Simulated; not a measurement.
# Ag2F: further runs on a relaxed guess, part 2 of 4

The task, for Ag2F: compute bands, density of states and charges, tighten the relaxation, compute its phonons and measure the bulk modulus from energies at several volumes.

DFT PBE, scalar-relativistic, plane waves, PAW.

## 5. Linear response at Γ

Contents of input.yaml:

```yaml
crystal:
  lattice:
    - [2.9843099951, 0.0, 0.0]
    - [0.0, 2.9843099951, 0.0]
    - [0.0, 0.0, 5.6325920363]
  atoms:
    - { symbol: Ag, position: [0.5, 0.0, 0.6743198327] }
    - { symbol: Ag, position: [0.0, 0.5, 0.3256801673] }
    - { symbol: F, position: [0.0, 0.0, 0.0] }
basis:
  ecutwfc: 420
kpoints:
  mp_grid: { grid: [16, 16, 8] }
hamiltonian:
  xc: pbe
scf:
  occupations: { method: fermi_dirac, width: 0.15 }
output:
  eigenvalues: true
phonons:
  method: dfpt
  eigenvectors: true
```

Run with:

```bash
> dft run input.yaml --threads 1 --pin off --max-ram 2048MiB --backend cpu --events-out ev --progress --plain --runs-dir out
```

The program printed:

```text
Warning: RAYON_NUM_THREADS=1 ignored (pool sized by the plan → 1); use --threads N
zone centre: on kpoints.mp_grid the ground state, and the responses unless they are solved on pairs of k-points, stand on 405 of the mesh's 2048 k-points, reduced under 4 symmetry operations, with k and −k counted as one. Each operation leaves every solved displacement unchanged or reverses it
[... 9 set-up lines as earlier in the session ...]
Crystal: 3 atoms, lattice volume = 50.164 Å³
Basis set: ecut = 420 eV, 959 PW (Γ), exchange–correlation on 40×40×80 points (8 copies of the dense FFT grid, shifted against one another)
Bands: 27, of which v1, the nominal top of the filled ones, is band 23 counted from 1 (22 counted from 0)
[... 1 set-up line as earlier in the session ...]
k-points: 405 of 2048 (irreducible under 4 space group operations, time reversal used)
[... 8 set-up lines as earlier in the session ...]
SCF iter   1: F=—  HF=-15988.682245 eV  |F-HF|=—  |Δ(HF+E_count)|=         —  Δρ=1.76e-3  dr2=6.06e-4  ethr=1.77e-3  ⟨swp⟩=4.9  Hψ=38557  notcnv=0
preconditioner: auto → LDOS  [metal: Δε(μ)=0.025 eV  Ē_g=11.369 eV  σ=0.150 eV  W_gap=0.04  n_scr=16 (ndim 8)  ℏωp=28.2 eV  f_vac=0.086  D(μ)=0.45/eV (n_scr^D=2)  β→1.0]
SCF iter   2: F=—  HF=-15988.683827 eV  |F-HF|=—  |Δ(HF+E_count)|=   1.58e-3  Δρ=6.98e-4  dr2=1.86e-4  ethr=1.35e-6  ⟨swp⟩=2.1  Hψ=23431  notcnv=0
SCF iter   3: F=—  HF=-15988.683808 eV  |F-HF|=—  |Δ(HF+E_count)|=   1.90e-5  Δρ=5.42e-4  dr2=1.25e-4  ethr=4.12e-7  ⟨swp⟩=2.0  Hψ=20062  notcnv=0
SCF iter   4: F=—  HF=-15988.683776 eV  |F-HF|=—  |Δ(HF+E_count)|=   3.14e-5  Δρ=1.94e-4  dr2=1.55e-5  ethr=2.78e-7  ⟨swp⟩=2.9  Hψ=19324  notcnv=0
SCF iter   5: F=—  HF=-15988.683774 eV  |F-HF|=—  |Δ(HF+E_count)|=   2.26e-6  Δρ=4.66e-5  dr2=1.04e-6  ethr=3.46e-8  ⟨swp⟩=2.5  Hψ=18872  notcnv=0
SCF iter   6: F=—  HF=-15988.683769 eV  |F-HF|=—  |Δ(HF+E_count)|=   5.02e-6  Δρ=7.90e-6  dr2=2.23e-8  ethr=2.32e-9  ⟨swp⟩=2.1  Hψ=15843  notcnv=0
SCF iter   7: F=—  HF=-15988.683769 eV  |F-HF|=—  |Δ(HF+E_count)|=   4.80e-9  Δρ=7.33e-7  dr2=1.74e-10  ethr=4.97e-11  ⟨swp⟩=2.0  Hψ=16726  notcnv=0
SCF iter   8: F=—  HF=-15988.683769 eV  |F-HF|=—  |Δ(HF+E_count)|=  2.29e-10  Δρ=2.56e-7  dr2=2.30e-11  ethr=1.00e-12  ⟨swp⟩=2.0  Hψ=16117  notcnv=0
SCF iter   9: F=-15988.683769 eV  HF=-15988.683769 eV  |F-HF|=3.64e-12  |Δ(HF+E_count)|=    0.00e0  Δρ=3.72e-8  dr2=5.73e-13  ethr=1.00e-12  ⟨swp⟩=5.0  Hψ=44832  notcnv=0
SCF 1 converged in 9 iterations: F = -15988.683769 eV  dr2 = 5.73e-13
DFPT response loops at Γ: preconditioner auto → Kerker (q_TF=auto, 2.679 Å⁻¹) (partly filled bands, converged f_vac=0.087); β = 1.00, the filter's whole step (`scf.mixing.beta` (0.50) is not read by the response loops under this deck's `scf.mixing.preconditioner`; to damp them name `kerker` or `kerker_dos`, under which they read `scf.mixing.beta`, and type it under 1.00, their step now; both keys bind the ground state too); Broyden in place of MSR1
SCF converged after 9 iterations
Free energy (F): -15988.683769 eV
Harris-Foulkes:  -15988.683769 eV  (|F-HF|=3.64e-12)
Internal energy: -15988.650028 eV  (E = F + TS)
E sigma→0 (E₀):  -15988.666898 eV
Entropy (-TS):   -0.033741 eV (-11.247 meV/atom)
Fermi energy:    11.191822 eV
--- Per-component energies (eV) ---
  E_band       = -649.730397
  E_kinetic    = 1259.520191
  E_local      = -5884.314220  (includes V_loc(G=0)·N_el)
  E_nonlocal   = 237.014290
  E_hartree    = 2599.666006
  E_xc         = -447.116618
  E_vxc        = -568.703116  (∫ρ·V_xc dr)
  E_paw        = -8006.808958  (= ΣΔE_a)
  E_vpaw       = -892.582244  (= ΣTr[D̂ρ^β])
  E_aug_tail   = 0.002709  (compensation charges beyond the density's cutoff)
  E_ewald      = -5746.613428
  E_smearing   = -0.033741  (= −TS)
  E_closure    = 0.000000  (closes the sum)
  Σ components = -15988.683769   (vs F -15988.683769, Δ=0.00e0)
--- Band table (eV; the first three rows and the last of 405) ---
  k-point 0: bands = ["-79.7372", "-79.7253", "-43.2567", "-43.2567", "-43.2134", "-43.1969", "-43.1969", "-43.1384", "-11.0994", "5.6197", "6.0252", "6.3735", "6.5703", "7.0769", "7.0769", "7.7438", "8.3583", "8.3793", "8.6373", "8.6373", "8.8501", "9.2116", "9.2116", "15.2428", "15.6282", "23.9544", "23.9544"]
  k-point 1: bands = ["-79.7372", "-79.7253", "-43.2567", "-43.2567", "-43.2132", "-43.1969", "-43.1969", "-43.1385", "-11.0990", "5.4031", "6.1207", "6.3875", "6.7170", "7.1053", "7.1053", "7.7543", "8.3588", "8.4198", "8.5017", "8.5017", "8.8495", "9.3248", "9.3248", "14.2586", "16.6969", "23.9194", "23.9194"]
  k-point 2: bands = ["-79.7372", "-79.7253", "-43.2567", "-43.2567", "-43.2129", "-43.1969", "-43.1969", "-43.1388", "-11.0979", "5.1062", "6.1848", "6.4062", "6.9926", "7.1857", "7.1857", "7.7906", "8.2516", "8.2516", "8.3601", "8.5719", "8.8480", "9.5093", "9.5093", "13.2372", "17.9770", "23.8365", "23.8365"]
  k-point 404: bands = ["-79.7241", "-79.7241", "-43.3298", "-43.2824", "-43.2785", "-43.2311", "-43.1658", "-43.1658", "-10.8147", "5.5665", "6.3831", "6.3831", "6.6748", "6.7292", "6.7292", "8.3000", "8.3414", "8.8088", "9.1133", "9.1133", "9.3601", "9.3601", "15.3857", "17.0835", "18.4580", "18.6510", "18.6510"]
--- Phonons (Γ-DFPT): 5 representative perturbations + reference, on 405 of 2048 k-points (Σ response iterations 19) ---
  k mesh reduced under 4 symmetry operations, with k and −k counted as one. Each operation leaves every solved displacement unchanged or reverses it
  ASR residual: 2.048e-4 → 0.000e0 eV/Å²; symmetrization residual: 4.258e-6 eV/Å²
  ASR residual per site (eV/Å²): 8.84e-5 8.84e-5 2.05e-4
  Γ frequencies (cm⁻¹): 0.00 0.00 0.00 67.31 67.31 130.97 130.97 173.67 274.54
  non-analytic LO–TO correction: not included (Born effective charges unavailable; polar crystals: no LO–TO splitting at Γ)
```

It took 3.7 min on 1 thread of Intel Xeon Platinum 8375C at 2.90GHz (Ice Lake), shared host; peak memory 1.5 GiB.

The optical modes at Γ, the three translations left out (i: imaginary):

| cm⁻¹ | modes |
| --- | --- |
| 67 | 2 |
| 131 | 2 |
| 174 | 1 |
| 275 | 1 |

Displacements in the lowest optical mode (67 cm⁻¹), eigenvector over the root of the mass, scaled so that the longest move is 1. It is one member of a degenerate level, so its direction within the level is arbitrary.

| atom | x | y | z |
| --- | --- | --- | --- |
| Ag1 | 0.00 | 0.59 | 0.00 |
| Ag2 | 0.00 | -0.41 | 0.00 |
| F3 | 0.00 | -1.00 | 0.00 |

Displacements in the highest mode (275 cm⁻¹), eigenvector over the root of the mass, scaled so that the longest move is 1.

| atom | x | y | z |
| --- | --- | --- | --- |
| Ag1 | 0.00 | 0.00 | -0.09 |
| Ag2 | 0.00 | 0.00 | -0.09 |
| F3 | 0.00 | 0.00 | 1.00 |

## 6. Point at V/V0 = 0.97

Contents of input.yaml:

```yaml
crystal:
  lattice:
    - [2.952863563, 0.0, 0.0]
    - [0.0, 2.952863563, 0.0]
    - [0.0, 0.0, 5.5789524919]
  atoms:
    - { symbol: Ag, position: [0.5, 0.0, 0.674389009] }
    - { symbol: Ag, position: [0.0, 0.5, 0.325610991] }
    - { symbol: F, position: [0.0, 0.0, 0.0] }
basis:
  ecutwfc: 420
kpoints:
  mp_grid: { grid: [16, 16, 8] }
hamiltonian:
  xc: pbe
scf:
  occupations: { method: gaussian, width: 0.1 }
output:
  forces: true
  stress: true
  eigenvalues: true
relax:
  adjacent_minimum: "off"
  f_tol: 0.01
  max_steps: 30
  cell: { stress_tol: 0.1, fix: [volume] }
```

Run with:

```bash
> dft run input.yaml --threads 1 --pin off --max-ram 2048MiB --backend cpu --events-out ev --progress --plain --runs-dir out
```

The program printed:

```text
Warning: RAYON_NUM_THREADS=1 ignored (pool sized by the plan → 1); use --threads N
[... 9 set-up lines as earlier in the session ...]
Crystal: 3 atoms, lattice volume = 48.645 Å³
Basis set: ecut = 420 eV, 935 PW (Γ), exchange–correlation on 40×40×80 points (8 copies of the dense FFT grid, shifted against one another)
Bands: 27, of which v1, the nominal top of the filled ones, is band 23 counted from 1 (22 counted from 0)
[... 2 set-up lines as earlier in the session ...]
k-points: 225 of 2048 (time reversal used)
[... 8 set-up lines as earlier in the session ...]
SCF iter   1: F=—  HF=-15988.655752 eV  |F-HF|=—  |Δ(HF+E_count)|=         —  Δρ=1.88e-3  dr2=6.69e-4  ethr=1.77e-3  ⟨swp⟩=5.4  Hψ=21840  notcnv=0
preconditioner: auto → LDOS  [metal: Δε(μ)=0.034 eV  Ē_g=11.582 eV  σ=0.100 eV  W_gap=0.19  n_scr=16 (ndim 8)  ℏωp=28.7 eV  f_vac=0.079  D(μ)=0.43/eV (n_scr^D=2)  β→1.0]
SCF iter   2: F=—  HF=-15988.657307 eV  |F-HF|=—  |Δ(HF+E_count)|=   1.56e-3  Δρ=4.79e-4  dr2=5.80e-5  ethr=1.49e-6  ⟨swp⟩=2.0  Hψ=12953  notcnv=0
SCF iter   3: F=—  HF=-15988.657313 eV  |F-HF|=—  |Δ(HF+E_count)|=   5.95e-6  Δρ=2.11e-4  dr2=1.61e-5  ethr=1.29e-7  ⟨swp⟩=2.0  Hψ=10951  notcnv=0
SCF iter   4: F=—  HF=-15988.657309 eV  |F-HF|=—  |Δ(HF+E_count)|=   4.26e-6  Δρ=7.89e-5  dr2=1.89e-6  ethr=3.58e-8  ⟨swp⟩=2.2  Hψ=9803  notcnv=0
SCF iter   5: F=—  HF=-15988.657308 eV  |F-HF|=—  |Δ(HF+E_count)|=   5.07e-7  Δρ=2.32e-5  dr2=1.68e-7  ethr=4.21e-9  ⟨swp⟩=2.6  Hψ=10646  notcnv=0
SCF iter   6: F=-15988.657308 eV  HF=-15988.657308 eV  |F-HF|=9.95e-9  |Δ(HF+E_count)|=   4.23e-8  Δρ=5.93e-6  dr2=1.55e-8  ethr=2.22e-10  ⟨swp⟩=5.6  Hψ=22494  notcnv=0
SCF 1 converged in 6 iterations: F = -15988.657308 eV  dr2 = 1.55e-8
relax step   1: F+E_penalty+E_count = -15988.65730814 eV  Δ(F+E_penalty+E_count) = +0.000e0 eV  max|allowed force component| = 6.609e-3 eV/Å  Δτ_max = 0.0000 Å  P = +2.485 GPa  Ω = 48.645 Å³  fix = [volume]  reactions: volume +2.485 GPa  (6 SCF iters, dr2 threshold 1.00e-7 eV, accepted)
Initial density: handed on by an earlier stage of this run
Initial wavefunctions: those handed on with the density
iter 1 solved again at ethr=6.36e-7 eV; its pass at ethr=3.10e-3 eV (dr2=2.86e-4 eV) is discarded
SCF iter   1: F=—  HF=-15988.659076 eV  |F-HF|=—  |Δ(HF+E_count)|=         —  Δρ=7.39e-4  dr2=2.78e-4  ethr=6.36e-7  ⟨swp⟩=2.1  Hψ=33174  notcnv=0
preconditioner: auto → LDOS  [metal: Δε(μ)=0.035 eV  Ē_g=11.568 eV  σ=0.100 eV  W_gap=0.19  n_scr=16 (ndim 8)  ℏωp=28.7 eV  f_vac=0.080  D(μ)=0.43/eV (n_scr^D=2)  β→1.0]
SCF iter   2: F=—  HF=-15988.659126 eV  |F-HF|=—  |Δ(HF+E_count)|=   5.02e-5  Δρ=6.91e-4  dr2=3.34e-4  ethr=6.17e-7  ⟨swp⟩=2.0  Hψ=9340  notcnv=0
SCF iter   3: F=—  HF=-15988.659026 eV  |F-HF|=—  |Δ(HF+E_count)|=   1.01e-4  Δρ=1.98e-4  dr2=1.61e-5  ethr=6.17e-7  ⟨swp⟩=2.0  Hψ=9336  notcnv=0
SCF iter   4: F=—  HF=-15988.659021 eV  |F-HF|=—  |Δ(HF+E_count)|=   4.35e-6  Δρ=4.14e-5  dr2=6.71e-7  ethr=3.58e-8  ⟨swp⟩=2.0  Hψ=9196  notcnv=0
SCF iter   5: F=-15988.659021 eV  HF=-15988.659021 eV  |F-HF|=2.19e-8  |Δ(HF+E_count)|=   1.94e-7  Δρ=1.15e-5  dr2=4.13e-8  ethr=6.67e-10  ⟨swp⟩=5.0  Hψ=24105  notcnv=0
SCF 2 converged in 5 iterations: F = -15988.659021 eV  dr2 = 4.13e-8
relax step   2: F+E_penalty+E_count = -15988.65902103 eV  Δ(F+E_penalty+E_count) = -1.713e-3 eV  max|allowed force component| = 1.577e-2 eV/Å  Δτ_max = 0.0040 Å  P = +2.187 GPa  Ω = 48.645 Å³  energy of the carried Pulay correction = +7.320e-5 eV  fix = [volume]  reactions: volume +2.187 GPa  (5 SCF iters, dr2 threshold 3.00e-7 eV, accepted)
Basis set: ecut = 420 eV, 943 PW (Γ), exchange–correlation on 40×40×80 points (8 copies of the dense FFT grid, shifted against one another)
iter 1 solved again at ethr=1.08e-7 eV; its pass at ethr=3.10e-3 eV (dr2=4.87e-5 eV) is discarded
SCF iter   1: F=—  HF=-15988.659095 eV  |F-HF|=—  |Δ(HF+E_count)|=         —  Δρ=3.06e-4  dr2=3.41e-5  ethr=1.08e-7  ⟨swp⟩=2.2  Hψ=27462  notcnv=0
preconditioner: auto → LDOS  [metal: Δε(μ)=0.015 eV  Ē_g=11.574 eV  σ=0.100 eV  W_gap=0.08  n_scr=16 (ndim 8)  ℏωp=28.7 eV  f_vac=0.080  D(μ)=0.43/eV (n_scr^D=2)  β→1.0]
SCF iter   2: F=—  HF=-15988.659118 eV  |F-HF|=—  |Δ(HF+E_count)|=   2.34e-5  Δρ=3.20e-4  dr2=4.77e-5  ethr=7.59e-8  ⟨swp⟩=2.0  Hψ=10704  notcnv=0
SCF iter   3: F=—  HF=-15988.659105 eV  |F-HF|=—  |Δ(HF+E_count)|=   1.32e-5  Δρ=9.45e-5  dr2=3.81e-6  ethr=7.59e-8  ⟨swp⟩=2.1  Hψ=10466  notcnv=0
SCF iter   4: F=-15988.659104 eV  HF=-15988.659104 eV  |F-HF|=5.77e-8  |Δ(HF+E_count)|=   1.10e-6  Δρ=1.34e-5  dr2=7.84e-8  ethr=1.87e-10  ⟨swp⟩=3.3  Hψ=25914  notcnv=0
SCF 3 converged in 4 iterations: F = -15988.659104 eV  dr2 = 7.84e-8
relax step   3: F+E_penalty+E_count = -15988.65910372 eV  Δ(F+E_penalty+E_count) = -8.268e-5 eV  max|allowed force component| = 1.815e-2 eV/Å  Δτ_max = 0.0017 Å  P = +2.103 GPa  Ω = 48.645 Å³  energy of the carried Pulay correction = +9.287e-5 eV  fix = [volume]  reactions: volume +2.103 GPa  (4 SCF iters, dr2 threshold 8.41e-8 eV, accepted)
iter 1 solved again at ethr=2.95e-8 eV; its pass at ethr=3.10e-3 eV (dr2=1.33e-5 eV) is discarded
SCF iter   1: F=—  HF=-15988.659115 eV  |F-HF|=—  |Δ(HF+E_count)|=         —  Δρ=1.72e-4  dr2=1.49e-5  ethr=2.95e-8  ⟨swp⟩=2.2  Hψ=23562  notcnv=0
preconditioner: auto → LDOS  [metal: Δε(μ)=0.016 eV  Ē_g=11.575 eV  σ=0.100 eV  W_gap=0.09  n_scr=16 (ndim 8)  ℏωp=28.7 eV  f_vac=0.079  D(μ)=0.43/eV (n_scr^D=2)  β→1.0]
SCF iter   2: F=—  HF=-15988.659138 eV  |F-HF|=—  |Δ(HF+E_count)|=   2.29e-5  Δρ=2.11e-4  dr2=2.79e-5  ethr=2.95e-8  ⟨swp⟩=2.2  Hψ=10621  notcnv=0
SCF iter   3: F=—  HF=-15988.659129 eV  |F-HF|=—  |Δ(HF+E_count)|=   8.18e-6  Δρ=3.96e-5  dr2=5.77e-7  ethr=2.95e-8  ⟨swp⟩=2.1  Hψ=9960  notcnv=0
SCF iter   4: F=—  HF=-15988.659129 eV  |F-HF|=—  |Δ(HF+E_count)|=   1.68e-7  Δρ=8.73e-6  dr2=3.77e-8  ethr=1.28e-9  ⟨swp⟩=2.0  Hψ=10639  notcnv=0
SCF iter   5: F=-15988.659129 eV  HF=-15988.659129 eV  |F-HF|=2.00e-10  |Δ(HF+E_count)|=   1.19e-8  Δρ=1.67e-6  dr2=7.27e-10  ethr=4.57e-11  ⟨swp⟩=4.0  Hψ=20137  notcnv=0
SCF 4 converged in 5 iterations: F = -15988.659129 eV  dr2 = 7.27e-10
relax step   4: F+E_penalty+E_count = -15988.65912928 eV  Δ(F+E_penalty+E_count) = -2.556e-5 eV  max|allowed force component| = 1.547e-3 eV/Å  Δτ_max = 0.0015 Å  P = +2.107 GPa  Ω = 48.645 Å³  energy of the carried Pulay correction = +9.256e-5 eV  fix = [volume]  reactions: volume +2.107 GPa  (5 SCF iters, dr2 threshold 2.06e-8 eV, accepted)
Initial wavefunctions: pseudopotential atomic-orbital guess (no wavefunctions were taken with the density)
iter 1 solved again at ethr=9.95e-9 eV; its pass at ethr=3.10e-3 eV (dr2=4.48e-6 eV) is discarded
SCF iter   1: F=—  HF=-15988.659085 eV  |F-HF|=—  |Δ(HF+E_count)|=         —  Δρ=7.40e-5  dr2=2.68e-7  ethr=9.95e-9  ⟨swp⟩=3.7  Hψ=38728  notcnv=0
preconditioner: auto → LDOS  [metal: Δε(μ)=0.016 eV  Ē_g=11.574 eV  σ=0.100 eV  W_gap=0.09  n_scr=16 (ndim 8)  ℏωp=28.7 eV  f_vac=0.079  D(μ)=0.43/eV (n_scr^D=2)  β→1.0]
SCF iter   2: F=—  HF=-15988.659113 eV  |F-HF|=—  |Δ(HF+E_count)|=   2.87e-5  Δρ=1.11e-5  dr2=4.48e-8  ethr=5.95e-10  ⟨swp⟩=2.0  Hψ=9337  notcnv=0
SCF iter   3: F=—  HF=-15988.659113 eV  |F-HF|=—  |Δ(HF+E_count)|=   4.93e-9  Δρ=6.20e-6  dr2=9.01e-9  ethr=9.94e-11  ⟨swp⟩=2.0  Hψ=9335  notcnv=0
SCF iter   4: F=—  HF=-15988.659113 eV  |F-HF|=—  |Δ(HF+E_count)|=  2.75e-10  Δρ=9.09e-7  dr2=4.03e-10  ethr=2.00e-11  ⟨swp⟩=2.0  Hψ=9335  notcnv=0
SCF iter   5: F=-15988.659113 eV  HF=-15988.659113 eV  |F-HF|=3.64e-12  |Δ(HF+E_count)|=  2.18e-11  Δρ=2.30e-7  dr2=1.55e-11  ethr=1.00e-12  ⟨swp⟩=4.0  Hψ=20161  notcnv=0
SCF 5 converged in 5 iterations: F = -15988.659113 eV  dr2 = 1.55e-11
relax step   5: F+E_penalty+E_count = -15988.65911336 eV  Δ(F+E_penalty+E_count) = +1.591e-5 eV  max|allowed force component| = 1.511e-3 eV/Å  Δτ_max = 0.0000 Å  P = +2.106 GPa  Ω = 48.645 Å³  fix = [volume]  reactions: volume +2.106 GPa  stress off target by 3.01e-2 GPa on what of the cell is left free  SCF on the basis re-selected at this cell (its energy is not comparable with the rows above)  (5 SCF iters)
basis re-selected at this cell: Δ(F+E_penalty+E_count) = +1.591e-5 eV, ΔP = -0.001 GPa vs the last step (what re-selecting the basis moved, of the pressure what is left beyond the Pulay correction that the steps carried, after the strain that the cell walked since its last selection, with what the two solves' SCF thresholds leave and, on support functions, any second-order correction that the steps lacked; it is no measure of the basis error at this ecutwfc). This SCF's stress stands 3.01e-2 GPa from its target on what of the cell is left free (relax.cell.stress_tol is 1.00e-1 GPa) and its largest allowed force component is 1.51e-3 eV/Å (relax.f_tol is 1.00e-2 eV/Å): within both
SCF converged after 5 iterations
Free energy (F): -15988.659113 eV
Harris-Foulkes:  -15988.659113 eV  (|F-HF|=3.64e-12)
Internal energy: -15988.656953 eV  (E = F + TS)
E sigma→0 (E₀):  -15988.658033 eV
Entropy (-TS):   -0.002160 eV (-0.720 meV/atom)
Fermi energy:    11.739943 eV
--- Per-component energies (eV) ---
  E_band       = -628.400577
  E_kinetic    = 1260.334153
  E_local      = -5785.471091  (includes V_loc(G=0)·N_el)
  E_nonlocal   = 236.896183
  E_hartree    = 2560.795530
  E_xc         = -447.552279
  E_vxc        = -569.319402  (∫ρ·V_xc dr)
  E_paw        = -8006.736723  (= ΣΔE_a)
  E_vpaw       = -892.433965  (= ΣTr[D̂ρ^β])
  E_aug_tail   = 0.002757  (compensation charges beyond the density's cutoff)
  E_ewald      = -5806.925483
  E_smearing   = -0.002160  (= −TS)
  E_closure    = 0.000000  (closes the sum)
  Σ components = -15988.659113   (vs F -15988.659113, Δ=0.00e0)
--- Forces (eV/Å), atoms counted from 1 ---
  atom   1  Ag    -0.00000000     0.00000000    -0.00151067
  atom   2  Ag    -0.00000000     0.00000000     0.00151067
  atom   3  F      0.00000000     0.00000000    -0.00000000
  max |Σ_I F_I| component: 1.04e-16 eV/Å
--- Stress (GPa, compression-positive) ---
        2.091307       0.000000      -0.000000
        0.000000       2.091307       0.000000
       -0.000000       0.000000       2.136425
  P = ⅓ Tr σ = 2.1063 GPa (21.063 kbar)
--- Band table (eV; the first three rows and the last of 225) ---
  k-point 0: bands = ["-79.2515", "-79.2384", "-42.7667", "-42.7667", "-42.7284", "-42.7061", "-42.7061", "-42.6457", "-10.6728", "5.9836", "6.3883", "6.7558", "6.9554", "7.5638", "7.5638", "8.1373", "8.8376", "8.9137", "9.1697", "9.1697", "9.3920", "9.7407", "9.7407", "15.7839", "16.1331", "24.8732", "24.8732"]
  k-point 1: bands = ["-79.2515", "-79.2384", "-42.7667", "-42.7667", "-42.7282", "-42.7061", "-42.7061", "-42.6458", "-10.6723", "5.7614", "6.4931", "6.7660", "7.1015", "7.5931", "7.5931", "8.1497", "8.8776", "8.9142", "9.0279", "9.0279", "9.3915", "9.8593", "9.8593", "14.7814", "17.2171", "24.8355", "24.8355"]
  k-point 2: bands = ["-79.2515", "-79.2384", "-42.7667", "-42.7667", "-42.7278", "-42.7061", "-42.7061", "-42.6462", "-10.6711", "5.4591", "6.5637", "6.7823", "7.3765", "7.6766", "7.6766", "8.1924", "8.7685", "8.7685", "8.9155", "9.0263", "9.3901", "10.0500", "10.0500", "13.7547", "18.4937", "24.7465", "24.7465"]
  k-point 224: bands = ["-79.2360", "-79.2360", "-42.8518", "-42.8046", "-42.7976", "-42.7505", "-42.6746", "-42.6746", "-10.3498", "5.9435", "6.7649", "6.7649", "7.0937", "7.1465", "7.1465", "8.8028", "8.8276", "9.3147", "9.6988", "9.6988", "9.9155", "9.9155", "16.0201", "17.7510", "19.0804", "19.5272", "19.5272"]
--- Relaxed structure (4 steps of the walk, 4 accepted, 1 SCFs on fresh bases) ---
  F+E_penalty+E_count = -15988.65911336 eV   max|allowed force component| = 1.511e-3 eV/Å   (the final SCF, on the basis selected at the relaxed cell)
  cell:  # Å, volume = 48.6451 Å³
    - [2.938071528703656, 0.0, -1.2151558841809902e-32]
    - [0.0, 2.938071528703656, 0.0]
    - [-2.2958381934893625e-32, 0.0, 5.635269565102216]
  atoms:
    - { symbol: Ag, position: [0.5, 0.0, 0.6750649856525127] }
    - { symbol: Ag, position: [1.739265318379573e-34, 0.5, 0.32493501434748734] }
    - { symbol: F, position: [-1.815358176058677e-33, 0.0, -5.271098971615262e-82] }
```

Wall time 2 min (1 thread of Intel Xeon Platinum 8375C at 2.90GHz (Ice Lake), shared host); peak memory 0.59 GiB.

Step by step:

```
step  energy from step 1 (eV/cell)  largest force component (eV/Å)  pressure (GPa)  volume (Å³)
   1                        0.0000                          0.0066            2.49        48.65
   2                       -0.0017                          0.0158            2.19        48.65
   3                       -0.0018                          0.0181            2.10        48.65
   4                       -0.0018                          0.0015            2.11        48.65
   5                       -0.0018                          0.0015            2.11        48.65
```

Step 1 is the start. Step 5 repeats the geometry before it on a plane-wave basis chosen anew for that cell, so its energy need not be comparable with the rows above.

|  | before | after | change |
| --- | --- | --- | --- |
| a (Å) | 2.953 | 2.938 | -0.5 % |
| b (Å) | 2.953 | 2.938 | -0.5 % |
| c (Å) | 5.579 | 5.635 | +1.0 % |
| volume (Å³/atom) | 16.22 | 16.22 | 0.0 % |
| shortest distance (Å) | 2.341 | 2.348 | +0.3 % |
| space group (0.01 Å) | P-4m2 | P-4m2 | same |

The run keeps the 8 symmetry operations of the start, so it could not have lowered the symmetry.

## 7. The same system, input altered

Contents of input.yaml:

```yaml
crystal:
  lattice:
    - [2.9380715287, 0.0, 0.0]
    - [0.0, 2.9380715287, 0.0]
    - [0.0, 0.0, 5.6352695651]
  atoms:
    - { symbol: Ag, position: [0.5, 0.0, 0.6750649857] }
    - { symbol: Ag, position: [0.0, 0.5, 0.3249350143] }
    - { symbol: F, position: [0.0, 0.0, 0.0] }
basis:
  ecutwfc: 420
kpoints:
  mp_grid: { grid: [16, 16, 8] }
hamiltonian:
  xc: pbe
scf:
  occupations: { method: gaussian, width: 0.1 }
  max_iter: 2.5
output:
  forces: true
  eigenvalues: true
  stress: true
```

Run with:

```bash
> dft run input.yaml --threads 1 --pin off --max-ram 2048MiB --backend cpu --events-out ev --progress --plain --runs-dir out
```

The program printed:

```text
Error: YAML parse error: error: line 18 column 13: invalid u64
  --> <input>:18:13
   |
16 | scf:
17 |   occupations: { method: gaussian, width: 0.1 }
18 |   max_iter: 2.5
   |             ^ invalid u64
19 | output:
20 |   forces: true
   |
```

Wall time 0.03 s (1 thread of Intel Xeon Platinum 8375C at 2.90GHz (Ice Lake), shared host); peak memory 0.03 GiB.

(Continued in part 3 of 4.)
